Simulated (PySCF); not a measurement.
# C₇H₄FN: geometry, NMR shifts, spin-spin couplings, electronic excitations and core binding energies

Wanted: the NMR shifts, spin-spin couplings, electronic excitations and core binding energies of C₇H₄FN (`N#Cc1cccc(F)c1`), by calculation.

Programs: PySCF 2.14.0, with density-fitted response routines of our own. Each step states its level of theory. These are calculated values for one molecule in the gas phase, unless marked as measured. Atoms are numbered from 0 throughout.

## 1. The molecule as given

13 atoms, charge 0, multiplicity 1; geometry from: GFN2-xTB.

Bonds of the start (Å): N0–C1 1.15, C1–C2 1.42, C2–C3 1.40, C3–C4 1.38, C4–C5 1.39, C5–C6 1.39, C6–F7 1.35, C6–C8 1.38, C8–C2 1.39, C3–H9 1.08, C4–H10 1.08, C5–H11 1.08, C8–H12 1.08.

## 2. Relaxing the molecule at PBE0-D3(BJ)/def2-SVP

The job: settings as JSON, then the geometry in Å.

```
{"job": {"xc": "PBE0", "basis": "def2-SVP", "d3": "d3bj", "grid": 1, "kind": "geom"}, "charge": 0, "multiplicity": 1}
N      3.594790    -0.477856     0.088455
C      2.459603    -0.326041     0.060857
C      1.057305    -0.132779     0.026012
C      0.535831     1.160403    -0.024264
C     -0.833735     1.347459    -0.059539
C     -1.691905     0.260149    -0.044072
C     -1.153944    -1.015416     0.005831
F     -1.986362    -2.072419     0.019062
C      0.208430    -1.238567     0.041545
H      1.207265     2.005347    -0.037268
H     -1.238646     2.346895    -0.100315
H     -2.762603     0.386556    -0.072280
H      0.599584    -2.243244     0.078246
```

**Question.** This job is followed by: GIAO PBE0/pcSseg-1 NMR shielding, non-relativistic, gas phase; B3LYP/pcJ-1 indirect spin-spin coupling, non-relativistic, gas phase; TDDFT PBE0/def2-SVPD, vertical, gas phase, core orbitals frozen in the response; GIAO HF/pcSseg-1 NMR shielding, non-relativistic, gas phase; delta-SCF UKS SCAN, pcX-2 on the ionised atom, pcseg-1 elsewhere, spin-free X2C. Predict these results of the whole session: point group; rotational constants (main isotopes); 13C shifts against TMS (PBE0/pcSseg-1); 1H shifts against TMS (PBE0/pcSseg-1); 15N shifts against NH3 (PBE0/pcSseg-1); 19F shifts against CFCl3 (PBE0/pcSseg-1); largest coupling of the table (B3LYP/pcJ-1); lowest singlet (PBE0/def2-SVPD); brightest single state of those computed; lowest triplet; vertical ionisation energy (ΔSCF); vertical electron affinity (ΔSCF); C1s binding energies, SCAN/pcX-2 (standing for 5 of 7 atoms); N1s binding energies, SCAN/pcX-2; F1s binding energies, SCAN/pcX-2; range of the shift of F7.

The runs gave:

| quantity | value |
| --- | --- |
| point group | Cs |
| rotational constants (main isotopes) | 3.39, 1.19, 0.88 GHz |
| 13C shifts against TMS (PBE0/pcSseg-1) | 169.9, 136.2, 134.3, 126.0, 125.0, 123.3, 119.9 ppm |
| 1H shifts against TMS (PBE0/pcSseg-1) | 7.55, 7.52, 7.42, 7.35 ppm |
| 15N shifts against NH3 (PBE0/pcSseg-1) | 322.2 ppm |
| 19F shifts against CFCl3 (PBE0/pcSseg-1) | -107.6 ppm |
| measured, and computed on the same scale | F7 δ -110.2, -107.6 ppm |
| largest coupling of the table (B3LYP/pcJ-1) | 1J(C,F) C6–F7, -320.0 Hz |
| lowest singlet (PBE0/def2-SVPD) | 5.04 eV (246 nm), f = 0.037 |
| brightest single state of those computed | state 5, 6.78 eV, f = 0.473 |
| lowest triplet | 3.70 eV |
| vertical ionisation energy (ΔSCF) | 9.78 eV |
| vertical electron affinity (ΔSCF) | 0.17 eV |
| C1s binding energies, SCAN/pcX-2 (standing for 5 of 7 atoms) | C2 292.14, C4 291.29, C8 291.26, C5 291.16, C3 291.14 eV |
| N1s binding energies, SCAN/pcX-2 | N0 404.90 eV |
| F1s binding energies, SCAN/pcX-2 | F7 693.57 eV |
| range of the shift of F7 | -107.6 to -94.7 ppm |

**Reading.** Over 4 steps the energy fell by 0.044 eV; of the close pairs, C6–F7 changed most, 1.345 to 1.328 Å. At PBE0/pcSseg-1: Shielding is most anisotropic at N0 (span 449 ppm, paramagnetic term -396 ppm). The one measured 19F shift is missed by +2.6 ppm (computed less measured, unscaled). Vibration, temperature and solvent are missing from the calculation, and it holds one conformer, so part of the miss against the measured shifts is not the functional's. In the run at B3LYP/pcJ-1, the largest coupling of the table is C6–F7, -320.0 Hz, of which the Fermi-contact term gives -309.1 Hz. The lowest singlet, at 5.04 eV, is HOMO→LUMO 0.56, HOMO−1→LUMO 0.19 and is weak; of the 10 states computed, the strongest absorption comes from state 5 at 6.78 eV. The lowest triplet lies 1.35 eV below the lowest singlet (triplets in Tamm-Dancoff, singlets in full TDDFT). ΔSCF puts the ionisation energy at 9.78 eV, 1.84 eV above −ε(HOMO). The C1s levels kept as sound span 1.01 eV, from C3 (aromatic CH) up to C2 (substituted aromatic carbon). Only 5 of the 7 C atoms are covered by sound results. In ppm, F7 moves most: its shift spreads over 12.9 ppm, from -107.6 (PBE0/pcSseg-1) to -94.7 (HF/pcSseg-1).

**Sources of the measured values.**

From G. Saielli, R. Bini, A. Bagno, Computational 19F NMR. 2. Organic compounds, RSC Adv. 2014, ESI (exp. from Berger-Braun-Kalinowski 1994 and Everett 1995): 19F shift of F7 against CFCl3 (phase not stated) -110.2 ppm.

Cost: 6 timed runs behind this (inputs of 13 atoms) took 9.8 s to 3.2 min of wall time each (median 48 s), on one thread (processor not recorded). Of these: HF/pcSseg-1 NMR shielding, 9.8 s; PBE0/pcSseg-1 NMR shielding, 21 s; PBE0-D3(BJ)/def2-SVP geometry optimisation, 44 s; B3LYP/pcJ-1 indirect spin-spin coupling, 52 s; TDDFT PBE0/def2-SVPD, 3.2 min. The times give a sense of scale, and aren't a controlled comparison.
